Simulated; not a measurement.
# RbIr3: from a guess to a relaxed structure

Where does this trial cell of RbIr3 go when cell and atoms are let free?

Method: DFT PBE, scalar-relativistic, plane waves, PAW.

2 further runs of the same task are left out: 1 that didn't finish, 1 set aside as unsound or not needed.

### 1 The starting structure

It takes space group Pm-3m (No. 221, cubic). Conventional cell: a = 4.422 Å, b = 4.422 Å, c = 4.422 Å, α = 90.00°, β = 90.00°, γ = 90.00°. Rb (site symmetry m-3m) has 12 Ir at 3.13 Å as nearest neighbours. Around Ir (site symmetry 4/mmm) lie 4 Rb at 3.13 Å and 8 Ir at 3.13 Å.

Coordinates:

```
Rb Ir
1.0
     4.42169    0.00000    0.00000
     0.00000    4.42169    0.00000
     0.00000    0.00000    4.42169
Rb Ir
1 3
Direct
  0.00000 0.00000 0.00000
  0.50000 0.00000 0.50000
  0.00000 0.50000 0.50000
  0.50000 0.50000 0.00000
```

Recipe of the guess: species swapped into a database cell of LaIn3 (Pm-3m, No. 221), with Rb on the La sites and Ir on the In sites. Lengths come from tabulated atomic sizes and are only a guess.

### 2 The guess as it stands, on a coarse mesh

Input file input.yaml:

```yaml
crystal:
  lattice:
    - [4.42168704, 0.0, 0.0]
    - [0.0, 4.42168704, 0.0]
    - [0.0, 0.0, 4.42168704]
  atoms:
    - { symbol: Rb, position: [0.0, 0.0, 0.0] }
    - { symbol: Ir, position: [0.5, 0.0, 0.5] }
    - { symbol: Ir, position: [0.0, 0.5, 0.5] }
    - { symbol: Ir, position: [0.5, 0.5, 0.0] }
basis:
  ecutwfc: 420
kpoints:
  mp_grid: { grid: [4, 4, 4] }
hamiltonian:
  xc: pbe
scf:
  occupations: { method: gaussian, width: 0.1 }
  lower_state_search: "off"
output:
  forces: true
  stress: true
  eigenvalues: true
```

Launch:

```
$ dft run input.yaml --threads 1 --pin off --max-ram 2048MiB --backend cpu --events-out ev --progress --plain --runs-dir out
```

Log, cut to the lines that bear on the results:

```text
Warning: RAYON_NUM_THREADS=1 ignored (pool sized by the plan → 1); use --threads N
[...]
Pseudopotentials: kind: paw
Pseudopotential: Rb, paw, valence charge 9, recommended cutoff 420 eV (normal), Rb.paw
Pseudopotential: Ir, paw, valence charge 17, recommended cutoff 420 eV (normal), Ir.paw
Functional definition: PBE
[...]
Crystal: 4 atoms, lattice volume = 86.450 Å³
Basis set: ecut = 420 eV, 1743 PW (Γ), exchange–correlation on 60×60×60 points (8 copies of the dense FFT grid, shifted against one another)
Bands: 36, of which v1, the nominal top of the filled ones, is band 30 counted from 1 (29 counted from 0)
Symmetry: 48 space group operations
Space group: Pm-3m (ITA 221), of the structure as read, at distance tolerance 4.4e-5 Å
[...]
SCF converged after 7 iterations
Free energy (F): -39065.863719 eV
[...]
E sigma→0 (E₀):  -39065.844007 eV
Entropy (-TS):   -0.039424 eV (-9.856 meV/atom)
Fermi energy:    13.382668 eV
[...]
--- Forces (eV/Å), atoms counted from 1 ---
  atom   1  Rb    -0.00000000     0.00000000     0.00000000
  atom   2  Ir     0.00000000    -0.00000000     0.00000000
  atom   3  Ir     0.00000000     0.00000000    -0.00000000
  atom   4  Ir     0.00000000     0.00000000     0.00000000
[...]
--- Stress (GPa, compression-positive) ---
      -15.601341       0.000000       0.000000
        0.000000     -15.601341       0.000000
        0.000000       0.000000     -15.601341
  P = ⅓ Tr σ = -15.6013 GPa (-156.013 kbar)
--- Band table (eV; the first three rows and the last of 10) ---
[...]
```

Run time: 0.94 s. Hardware: 1 thread of Intel Xeon 6975P-C (Granite Rapids), shared host; peak memory 0.35 GiB.

The probe gives pressure -15.6 GPa, largest force 0.00 eV/Å, gap on this mesh none (metal). A guess like this is first relaxed loosely on the coarse mesh.

### 3 A loose first relaxation

Changes to input.yaml since step 2:

```diff
@@ -23 +23,6 @@
   eigenvalues: true
+relax:
+  adjacent_minimum: "off"
+  f_tol: 0.04
+  max_steps: 70
+  cell: { stress_tol: 0.4 }
```

Launch:

```
$ dft run input.yaml --threads 1 --pin off --max-ram 2048MiB --backend cpu --events-out ev --progress --plain --runs-dir out
```

Log:

```text
Warning: RAYON_NUM_THREADS=1 ignored (pool sized by the plan → 1); use --threads N
Engine: dft, x86_64-unknown-linux-gnu
Pseudopotentials: kind: paw
Pseudopotential: Rb, paw, valence charge 9, recommended cutoff 420 eV (normal), Rb.paw
Pseudopotential: Ir, paw, valence charge 17, recommended cutoff 420 eV (normal), Ir.paw
Functional definition: PBE
  parameter kappa = 0.804
  parameter beta = 0.06672455060314922
  exchange = pbe_x(kappa = kappa, mu = beta*pi^2/3)
  correlation = pbe_c(beta = beta)
Crystal: 4 atoms, lattice volume = 86.450 Å³
Basis set: ecut = 420 eV, 1743 PW (Γ), exchange–correlation on 60×60×60 points (8 copies of the dense FFT grid, shifted against one another)
Bands: 36, of which v1, the nominal top of the filled ones, is band 30 counted from 1 (29 counted from 0)
Symmetry: 48 space group operations
Space group: Pm-3m (ITA 221), of the structure as read, at distance tolerance 4.4e-5 Å
k-points: 10 of 64
Non-local potential: Rb, projectors of the file, l = 0: 3, l = 1: 2, l = 2: 2
Non-local potential: Ir, projectors of the file, l = 0: 3, l = 1: 2, l = 2: 2, l = 3: 1
PAW form: soft (Blöchl's): semilocal exchange-correlation on the pseudo side does not see the compensation charge
PAW one-centre angular grid: Rb, 110 points (default); XC on 64 Gauss nodes
PAW one-centre angular grid: Ir, 590 points (default); XC on 64 Gauss nodes
Initial density: superposition of atomic densities (neutral atoms: chi_scale 0, normalization atom), corrected by the library's trained network
Initial wavefunctions: pseudopotential atomic-orbital guess
Functional: x = pbe(κ = 0.804, μ = 0.2195149727645171), c = pbe(β = 0.06672455060314922)
SCF iter   1: F=—  HF=-39065.867689 eV  |F-HF|=—  |Δ(HF+E_count)|=         —  Δρ=8.58e-3  dr2=2.14e-2  ethr=1.77e-3  ⟨swp⟩=6.4  Hψ=1412  notcnv=0
preconditioner: auto → Kerker (q_TF=auto, 2.567 Å⁻¹)  [metal: Δε(μ)=0.037 eV  Ē_g=5.451 eV  σ=0.100 eV  W_gap=0.20  n_scr=26 (ndim 8)  ℏωp=23.3 eV  f_vac=0.000  D(μ)=7.48/eV (n_scr^D=80)]
SCF iter   2: F=—  HF=-39065.865772 eV  |F-HF|=—  |Δ(HF+E_count)|=   1.92e-3  Δρ=4.62e-3  dr2=8.51e-3  ethr=3.57e-5  ⟨swp⟩=1.4  Hψ=449  notcnv=0
SCF iter   3: F=—  HF=-39065.863941 eV  |F-HF|=—  |Δ(HF+E_count)|=   1.83e-3  Δρ=5.64e-4  dr2=3.92e-4  ethr=1.42e-5  ⟨swp⟩=2.0  Hψ=455  notcnv=0
SCF iter   4: F=—  HF=-39065.863839 eV  |F-HF|=—  |Δ(HF+E_count)|=   1.03e-4  Δρ=2.22e-4  dr2=1.04e-4  ethr=6.54e-7  ⟨swp⟩=2.7  Hψ=557  notcnv=0
SCF iter   5: F=—  HF=-39065.863813 eV  |F-HF|=—  |Δ(HF+E_count)|=   2.53e-5  Δρ=7.82e-5  dr2=1.18e-5  ethr=1.74e-7  ⟨swp⟩=2.0  Hψ=453  notcnv=0
SCF iter   6: F=—  HF=-39065.863719 eV  |F-HF|=—  |Δ(HF+E_count)|=   9.47e-5  Δρ=1.66e-5  dr2=2.09e-7  ethr=1.97e-8  ⟨swp⟩=2.0  Hψ=508  notcnv=0
SCF iter   7: F=-39065.863719 eV  HF=-39065.863719 eV  |F-HF|=4.58e-10  |Δ(HF+E_count)|=   7.45e-8  Δρ=3.43e-6  dr2=1.27e-8  ethr=1.67e-10  ⟨swp⟩=7.3  Hψ=1402  notcnv=0
SCF 1 converged in 7 iterations: F = -39065.863719 eV  dr2 = 1.27e-8
relax step   1: F+E_penalty+E_count = -39065.86371878 eV  Δ(F+E_penalty+E_count) = +0.000e0 eV  max|allowed force component| = 6.603e-29 eV/Å  Δτ_max = 0.0000 Å  P = -15.601 GPa  Ω = 86.450 Å³  (7 SCF iters, dr2 threshold 1.00e-7 eV, accepted)
Crystal: 4 atoms, lattice volume = 74.413 Å³
Basis set: ecut = 420 eV, 1419 PW (Γ), exchange–correlation on 60×60×60 points (8 copies of the dense FFT grid, shifted against one another)
Initial density: handed on by an earlier stage of this run
Initial wavefunctions: those handed on with the density
iter 1 solved again at ethr=9.14e-5 eV; its pass at ethr=3.10e-3 eV (dr2=5.48e-2 eV) is discarded
SCF iter   1: F=—  HF=-39066.716614 eV  |F-HF|=—  |Δ(HF+E_count)|=         —  Δρ=8.80e-3  dr2=5.51e-2  ethr=9.14e-5  ⟨swp⟩=1.0  Hψ=1959  notcnv=0
preconditioner: auto → Resta (q_TF=auto, 2.632 Å⁻¹)  ε∞=13.4  [insulator: Δε(μ)=0.168 eV  Ē_g=7.328 eV  σ=0.100 eV  W_gap=0.52  n_scr=26 (ndim 8)  ℏωp=25.8 eV  f_vac=0.000  D(μ)=6.35/eV (n_scr^D=80)  ε∞_Penn≈13.4]
SCF iter   2: F=—  HF=-39066.705263 eV  |F-HF|=—  |Δ(HF+E_count)|=   1.14e-2  Δρ=4.30e-3  dr2=1.23e-2  ethr=9.14e-5  ⟨swp⟩=2.0  Hψ=467  notcnv=0
preconditioner: auto → Kerker (q_TF=auto, 2.632 Å⁻¹)  [metal: Δε(μ)=0.158 eV  Ē_g=7.323 eV  σ=0.100 eV  W_gap=0.50  n_scr=26 (ndim 8)  ℏωp=25.8 eV  f_vac=0.000  D(μ)=6.29/eV (n_scr^D=80)]
SCF iter   3: F=—  HF=-39066.702501 eV  |F-HF|=—  |Δ(HF+E_count)|=   2.76e-3  Δρ=7.84e-4  dr2=4.50e-4  ethr=2.05e-5  ⟨swp⟩=2.0  Hψ=476  notcnv=0
SCF iter   4: F=—  HF=-39066.702406 eV  |F-HF|=—  |Δ(HF+E_count)|=   9.49e-5  Δρ=1.65e-4  dr2=3.94e-5  ethr=7.49e-7  ⟨swp⟩=2.4  Hψ=544  notcnv=0
SCF iter   5: F=—  HF=-39066.702364 eV  |F-HF|=—  |Δ(HF+E_count)|=   4.19e-5  Δρ=4.03e-5  dr2=1.33e-6  ethr=6.57e-8  ⟨swp⟩=2.0  Hψ=468  notcnv=0
SCF iter   6: F=-39066.702364 eV  HF=-39066.702364 eV  |F-HF|=3.48e-9  |Δ(HF+E_count)|=   8.11e-8  Δρ=1.03e-5  dr2=6.17e-8  ethr=6.67e-10  ⟨swp⟩=5.4  Hψ=1415  notcnv=0
SCF 2 converged in 6 iterations: F = -39066.702364 eV  dr2 = 6.17e-8
relax step   2: F+E_penalty+E_count = -39066.70236404 eV  Δ(F+E_penalty+E_count) = -8.386e-1 eV  max|allowed force component| = 1.181e-29 eV/Å  Δτ_max = 0.0000 Å  P = -4.636 GPa  Ω = 74.413 Å³  energy of the carried Pulay correction = +2.625e-3 eV  (6 SCF iters, dr2 threshold 4.00e-7 eV, accepted)
Crystal: 4 atoms, lattice volume = 70.284 Å³
Basis set: ecut = 420 eV, 1357 PW (Γ), exchange–correlation on 60×60×60 points (8 copies of the dense FFT grid, shifted against one another)
iter 1 solved again at ethr=8.32e-6 eV; its pass at ethr=3.10e-3 eV (dr2=4.99e-3 eV) is discarded
SCF iter   1: F=—  HF=-39066.733840 eV  |F-HF|=—  |Δ(HF+E_count)|=         —  Δρ=3.05e-3  dr2=5.43e-3  ethr=8.32e-6  ⟨swp⟩=2.7  Hψ=1964  notcnv=0
preconditioner: auto → Resta (q_TF=auto, 2.657 Å⁻¹)  ε∞=13.1  [insulator: Δε(μ)=0.182 eV  Ē_g=7.628 eV  σ=0.100 eV  W_gap=0.51  n_scr=26 (ndim 8)  ℏωp=26.6 eV  f_vac=0.000  D(μ)=6.06/eV (n_scr^D=80)  ε∞_Penn≈13.1]
SCF iter   2: F=—  HF=-39066.732726 eV  |F-HF|=—  |Δ(HF+E_count)|=   1.11e-3  Δρ=1.57e-3  dr2=1.33e-3  ethr=8.32e-6  ⟨swp⟩=2.3  Hψ=529  notcnv=0
SCF iter   3: F=—  HF=-39066.732437 eV  |F-HF|=—  |Δ(HF+E_count)|=   2.89e-4  Δρ=2.42e-4  dr2=2.81e-5  ethr=2.21e-6  ⟨swp⟩=2.0  Hψ=515  notcnv=0
SCF iter   4: F=—  HF=-39066.732405 eV  |F-HF|=—  |Δ(HF+E_count)|=   3.21e-5  Δρ=4.47e-5  dr2=1.29e-6  ethr=4.69e-8  ⟨swp⟩=2.0  Hψ=511  notcnv=0
iter 5 did not close the SCF: its close was put off for the readings that it lacked (scf_convergence_deferred on its scf_iter line)
SCF iter   5: F=-39066.732405 eV  HF=-39066.732405 eV  |F-HF|=6.75e-9  |Δ(HF+E_count)|=   6.86e-9  Δρ=8.07e-6  dr2=4.18e-8  ethr=2.16e-9  ⟨swp⟩=2.5  Hψ=535  notcnv=0
SCF iter   6: F=-39066.732405 eV  HF=-39066.732405 eV  |F-HF|=5.68e-10  |Δ(HF+E_count)|=  7.49e-10  Δρ=1.98e-6  dr2=2.47e-9  ethr=6.96e-11  ⟨swp⟩=2.1  Hψ=1120  notcnv=0
SCF 3 converged in 6 iterations: F = -39066.732405 eV  dr2 = 2.47e-9
relax step   3: F+E_penalty+E_count = -39066.73240525 eV  Δ(F+E_penalty+E_count) = -3.004e-2 eV  max|allowed force component| = 3.589e-29 eV/Å  Δτ_max = 0.0000 Å  P = +2.822 GPa  Ω = 70.284 Å³  energy of the carried Pulay correction = +3.619e-3 eV  (6 SCF iters, dr2 threshold 4.00e-7 eV, accepted)
Crystal: 4 atoms, lattice volume = 71.792 Å³
Basis set: ecut = 420 eV, 1365 PW (Γ), exchange–correlation on 60×60×60 points (8 copies of the dense FFT grid, shifted against one another)
iter 1 solved again at ethr=1.10e-6 eV; its pass at ethr=3.10e-3 eV (dr2=6.61e-4 eV) is discarded
SCF iter   1: F=—  HF=-39066.744219 eV  |F-HF|=—  |Δ(HF+E_count)|=         —  Δρ=1.13e-3  dr2=7.55e-4  ethr=1.10e-6  ⟨swp⟩=2.6  Hψ=1884  notcnv=0
preconditioner: auto → Kerker (q_TF=auto, 2.648 Å⁻¹)  [metal: Δε(μ)=0.160 eV  Ē_g=7.511 eV  σ=0.100 eV  W_gap=0.49  n_scr=26 (ndim 8)  ℏωp=26.3 eV  f_vac=0.000  D(μ)=6.11/eV (n_scr^D=80)]
SCF iter   2: F=—  HF=-39066.744072 eV  |F-HF|=—  |Δ(HF+E_count)|=   1.48e-4  Δρ=6.03e-4  dr2=2.04e-4  ethr=1.10e-6  ⟨swp⟩=2.2  Hψ=514  notcnv=0
SCF iter   3: F=—  HF=-39066.744012 eV  |F-HF|=—  |Δ(HF+E_count)|=   5.95e-5  Δρ=9.46e-5  dr2=5.24e-6  ethr=3.41e-7  ⟨swp⟩=2.0  Hψ=514  notcnv=0
iter 4 did not close the SCF: its close was put off for the readings that it lacked (scf_convergence_deferred on its scf_iter line)
SCF iter   4: F=-39066.744012 eV  HF=-39066.744012 eV  |F-HF|=1.25e-7  |Δ(HF+E_count)|=   2.95e-7  Δρ=2.15e-5  dr2=3.73e-7  ethr=8.74e-9  ⟨swp⟩=2.0  Hψ=513  notcnv=0
iter 5 did not close the SCF: its close was put off for the readings that it lacked (scf_convergence_deferred on its scf_iter line)
SCF iter   5: F=-39066.744012 eV  HF=-39066.744012 eV  |F-HF|=9.55e-9  |Δ(HF+E_count)|=   2.92e-8  Δρ=4.60e-6  dr2=2.22e-8  ethr=6.22e-10  ⟨swp⟩=2.8  Hψ=548  notcnv=0
SCF iter   6: F=-39066.744012 eV  HF=-39066.744012 eV  |F-HF|=9.90e-10  |Δ(HF+E_count)|=   3.46e-9  Δρ=1.40e-6  dr2=2.00e-9  ethr=3.70e-11  ⟨swp⟩=2.0  Hψ=992  notcnv=0
SCF 4 converged in 6 iterations: F = -39066.744012 eV  dr2 = 2.00e-9
relax step   4: F+E_penalty+E_count = -39066.74401171 eV  Δ(F+E_penalty+E_count) = -1.161e-2 eV  max|allowed force component| = 8.612e-29 eV/Å  Δτ_max = 0.0000 Å  P = -0.211 GPa  Ω = 71.792 Å³  energy of the carried Pulay correction = +3.250e-3 eV  (6 SCF iters, dr2 threshold 4.00e-7 eV, accepted)
Initial wavefunctions: pseudopotential atomic-orbital guess (no wavefunctions were taken with the density)
iter 1 solved again at ethr=2.46e-7 eV; its pass at ethr=3.10e-3 eV (dr2=1.48e-4 eV) is discarded
SCF iter   1: F=—  HF=-39066.739234 eV  |F-HF|=—  |Δ(HF+E_count)|=         —  Δρ=4.85e-4  dr2=2.47e-5  ethr=2.46e-7  ⟨swp⟩=3.3  Hψ=2345  notcnv=0
preconditioner: auto → Kerker (q_TF=auto, 2.648 Å⁻¹)  [metal: Δε(μ)=0.164 eV  Ē_g=7.510 eV  σ=0.100 eV  W_gap=0.50  n_scr=26 (ndim 8)  ℏωp=26.3 eV  f_vac=0.000  D(μ)=6.12/eV (n_scr^D=80)]
SCF iter   2: F=—  HF=-39066.739211 eV  |F-HF|=—  |Δ(HF+E_count)|=   2.27e-5  Δρ=2.53e-4  dr2=6.33e-6  ethr=4.11e-8  ⟨swp⟩=2.0  Hψ=655  notcnv=0
SCF iter   3: F=—  HF=-39066.739215 eV  |F-HF|=—  |Δ(HF+E_count)|=   4.29e-6  Δρ=1.06e-5  dr2=1.43e-8  ethr=1.06e-8  ⟨swp⟩=3.0  Hψ=658  notcnv=0
SCF iter   4: F=—  HF=-39066.739227 eV  |F-HF|=—  |Δ(HF+E_count)|=   1.14e-5  Δρ=1.66e-6  dr2=1.40e-9  ethr=2.38e-11  ⟨swp⟩=2.0  Hψ=496  notcnv=0
iter 5 did not close the SCF: its close was put off for the readings that it lacked (scf_convergence_deferred on its scf_iter line)
SCF iter   5: F=-39066.739227 eV  HF=-39066.739227 eV  |F-HF|=7.28e-12  |Δ(HF+E_count)|=  5.82e-11  Δρ=2.13e-7  dr2=2.44e-11  ethr=2.33e-12  ⟨swp⟩=2.0  Hψ=478  notcnv=0
SCF iter   6: F=-39066.739227 eV  HF=-39066.739227 eV  |F-HF|=1.46e-11  |Δ(HF+E_count)|=    0.00e0  Δρ=6.23e-8  dr2=3.57e-12  ethr=1.00e-12  ⟨swp⟩=2.0  Hψ=988  notcnv=0
SCF 5 converged in 6 iterations: F = -39066.739227 eV  dr2 = 3.57e-12
relax step   5: F+E_penalty+E_count = -39066.73922666 eV  Δ(F+E_penalty+E_count) = +4.785e-3 eV  max|allowed force component| = 1.106e-28 eV/Å  Δτ_max = 0.0000 Å  P = -0.195 GPa  Ω = 71.792 Å³  stress off target by 1.95e-1 GPa  SCF on the basis re-selected at this cell (its energy is not comparable with the rows above)  (6 SCF iters)
basis re-selected at this cell: Δ(F+E_penalty+E_count) = +4.785e-3 eV, ΔP = +0.016 GPa vs the last step (what re-selecting the basis moved, of the pressure what is left beyond the Pulay correction that the steps carried, after the strain that the cell walked since its last selection, with what the two solves' SCF thresholds leave and, on support functions, any second-order correction that the steps lacked; it is no measure of the basis error at this ecutwfc). This SCF's stress stands 1.95e-1 GPa from its target on what of the cell is left free (relax.cell.stress_tol is 4.00e-1 GPa) and its largest allowed force component is 1.11e-28 eV/Å (relax.f_tol is 4.00e-2 eV/Å): within both
SCF converged after 6 iterations
Free energy (F): -39066.739227 eV
Harris-Foulkes:  -39066.739227 eV  (|F-HF|=1.46e-11)
Internal energy: -39066.708642 eV  (E = F + TS)
E sigma→0 (E₀):  -39066.723934 eV
Entropy (-TS):   -0.030585 eV (-7.646 meV/atom)
Fermi energy:    17.284820 eV
--- Per-component energies (eV) ---
  E_band       = -545.307481
  E_kinetic    = 2064.809522
  E_local      = -4705.388649  (includes V_loc(G=0)·N_el)
  E_nonlocal   = 398.645887
  E_hartree    = 1732.394918
  E_xc         = -931.565798
  E_vxc        = -1033.197880  (∫ρ·V_xc dr)
  E_paw        = -30289.873400  (= ΣΔE_a)
  E_vpaw       = -734.966334  (= ΣTr[D̂ρ^β])
  E_aug_tail   = 0.000176  (compensation charges beyond the density's cutoff)
  E_ewald      = -7335.731299
  E_smearing   = -0.030585  (= −TS)
  E_closure    = 0.000000  (closes the sum)
  Σ components = -39066.739227   (vs F -39066.739227, Δ=0.00e0)
--- Forces (eV/Å), atoms counted from 1 ---
  atom   1  Rb     0.00000000    -0.00000000     0.00000000
  atom   2  Ir    -0.00000000     0.00000000    -0.00000000
  atom   3  Ir     0.00000000     0.00000000     0.00000000
  atom   4  Ir     0.00000000     0.00000000     0.00000000
  max |Σ_I F_I| component: 1.97e-28 eV/Å
--- Stress (GPa, compression-positive) ---
       -0.195073       0.000000       0.000000
        0.000000      -0.195073       0.000000
        0.000000       0.000000      -0.195073
  P = ⅓ Tr σ = -0.1951 GPa (-1.951 kbar)
--- Band table (eV; the first three rows and the last of 10) ---
  k-point 0: bands = ["-74.0124", "-73.9914", "-73.9914", "-31.0693", "-31.0693", "-31.0693", "-30.7999", "-30.7999", "-30.7999", "-30.7784", "-30.7784", "-30.7784", "-7.9637", "7.6259", "7.6259", "7.6259", "10.3540", "13.0875", "13.0875", "13.2830", "13.2830", "13.2830", "13.4081", "16.2600", "16.2600", "16.2600", "17.5431", "17.5431", "18.5060", "18.8792", "18.8792", "18.8792", "21.6955", "21.6955", "21.6955", "23.5527"]
  k-point 1: bands = ["-74.0097", "-73.9940", "-73.9914", "-31.0571", "-31.0571", "-31.0466", "-30.8062", "-30.8062", "-30.8043", "-30.8010", "-30.7846", "-30.7846", "-7.9331", "6.9475", "7.5184", "7.5184", "11.2539", "13.4796", "13.6109", "13.6747", "13.8392", "13.8392", "14.1414", "15.9388", "16.6063", "16.6063", "17.0116", "17.3472", "17.3472", "17.5055", "17.9213", "18.6238", "18.8807", "22.4964", "22.4964", "23.5647"]
  k-point 2: bands = ["-74.0054", "-73.9984", "-73.9914", "-31.0435", "-31.0435", "-31.0176", "-30.8365", "-30.8169", "-30.8169", "-30.8021", "-30.7878", "-30.7878", "-7.9022", "6.4504", "7.4179", "7.4179", "12.4504", "13.7364", "14.2219", "14.6491", "14.6715", "15.1713", "15.1713", "15.4159", "15.4159", "15.5614", "16.1283", "16.6539", "16.9406", "17.0794", "17.0794", "17.7112", "18.8822", "22.2556", "22.2556", "23.8473"]
  k-point 9: bands = ["-73.9983", "-73.9983", "-73.9983", "-31.2069", "-30.9208", "-30.9208", "-30.9157", "-30.9157", "-30.9157", "-30.7208", "-30.7208", "-30.7208", "-7.8797", "7.2486", "7.2486", "7.2486", "12.3813", "12.3813", "12.3813", "14.3665", "15.0857", "15.0857", "15.0857", "16.0693", "16.0693", "16.0693", "16.8657", "16.8657", "17.4216", "18.5052", "18.5052", "18.5052", "21.5191", "21.5191", "21.5191", "21.5976"]
--- Relaxed structure (4 steps of the walk, 4 accepted, 1 SCFs on fresh bases) ---
  F+E_penalty+E_count = -39066.73922666 eV   max|allowed force component| = 1.106e-28 eV/Å   (the final SCF, on the basis selected at the relaxed cell)
  cell:  # Å, volume = 71.7916 Å³
    - [4.156150891786951, 8.9876730738071e-34, -1.1555579666323415e-33]
    - [3.851859888774472e-34, 4.156150891786951, 0.0]
    - [-8.987673073807101e-34, 0.0, 4.156150891786951]
  atoms:
    - { symbol: Rb, position: [-5.081585937949127e-35, -4.990843331931354e-36, -3.4028477263277535e-36] }
    - { symbol: Ir, position: [0.49999999999999994, -4.537130301896448e-37, 0.49999999999999994] }
    - { symbol: Ir, position: [8.166834543080024e-36, 0.49999999999999994, 0.49999999999999994] }
    - { symbol: Ir, position: [0.49999999999999994, 0.49999999999999994, 2.949134696140716e-36] }
```

Run time: 5 s. Hardware: 1 thread of Intel Xeon 6975P-C (Granite Rapids), shared host; peak memory 0.38 GiB.

Step by step:

```csv
step,energy from step 1 (eV/cell),largest force component (eV/Å),pressure (GPa),volume (Å³)
1,0.0000,0.0000,-15.60,86.45
2,-0.8386,0.0000,-4.64,74.41
3,-0.8687,0.0000,2.82,70.28
4,-0.8803,0.0000,-0.21,71.79
5,-0.8755,0.0000,-0.20,71.79
```

Step 1 is the start. Step 5 repeats the geometry before it on a plane-wave basis chosen anew for that cell, so its energy need not be comparable with the rows above.

|  | before | after | change |
| --- | --- | --- | --- |
| a (Å) | 4.422 | 4.156 | -6.0 % |
| b (Å) | 4.422 | 4.156 | -6.0 % |
| c (Å) | 4.422 | 4.156 | -6.0 % |
| volume (Å³/atom) | 21.61 | 17.95 | -17.0 % |
| shortest distance (Å) | 3.127 | 2.939 | -6.0 % |
| space group (0.01 Å) | Pm-3m | Pm-3m | same |

Forces and stress were held to the start's 48 operations: a distortion of lower symmetry was not tested.

### 4 Spin check on a coarse mesh

Input file input.yaml:

```yaml
crystal:
  lattice:
    - [4.1561508918, 0.0, 0.0]
    - [0.0, 4.1561508918, 0.0]
    - [0.0, 0.0, 4.1561508918]
  atoms:
    - { symbol: Rb, position: [0.0, 0.0, 0.0] }
    - { symbol: Ir, position: [0.5, 0.0, 0.5], spin: 1.0 }
    - { symbol: Ir, position: [0.0, 0.5, 0.5], spin: 1.0 }
    - { symbol: Ir, position: [0.5, 0.5, 0.0], spin: 1.0 }
basis:
  ecutwfc: 420
kpoints:
  mp_grid: { grid: [4, 4, 4] }
hamiltonian:
  xc: pbe
scf:
  occupations: { method: gaussian, width: 0.1 }
  lower_state_search: "off"
output:
  forces: true
  stress: true
  eigenvalues: true
  populations: true
magnetization:
  spin_polarized: true
```

Launch:

```
$ dft run input.yaml --threads 1 --pin off --max-ram 2048MiB --backend cpu --events-out ev --progress --plain --runs-dir out
```

Log, cut to the lines that bear on the results:

```text
[...]
SCF converged after 17 iterations
Magnetization: 0.0000 μB (30.0000 up, 30.0000 down)
Absolute magnetization: 0.0000 μB (∫|ρ↑−ρ↓|, with the PAW one-centre terms)
Spin contamination: 0.0000 ħ² per cell (⟨S²⟩ above its minimum at these occupations)
[...]
       -0.195073      -0.000000       0.000000
        0.000000      -0.195073       0.000000
        0.000000       0.000000      -0.195073
  P = ⅓ Tr σ = -0.1951 GPa (-1.951 kbar)
--- Band table (eV; the first three rows and the last of 20) ---
[...]
--- Löwdin populations: 4 sites ---
  site symbol       q [e]    m [muB]
     0     Rb      8.3770     0.0000
     1     Ir     16.9987     0.0000
     2     Ir     16.9987     0.0000
     3     Ir     16.9987     0.0000
  spilling = 0.010447 (of n_electrons = 60.000000)
```

It took 3.1 s on 1 thread of Intel Xeon 6975P-C (Granite Rapids), shared host; peak memory 0.37 GiB.

Per atom:

```
atom  Löwdin electrons
 Rb1              8.38
 Ir2             17.00
 Ir3             17.00
 Ir4             17.00
```

The Löwdin counts miss 0.63 of the 60 electrons, which the atomic orbitals do not span, so they are no charges.

The same cell is solved with trial moments on Ir. The largest site moment that stays is 0.00 μB and the cell's total 0.00 μB. The workflow keeps spin only above 0.25 μB on a site, so the next run goes without spin.

[end of part 1 of 4]
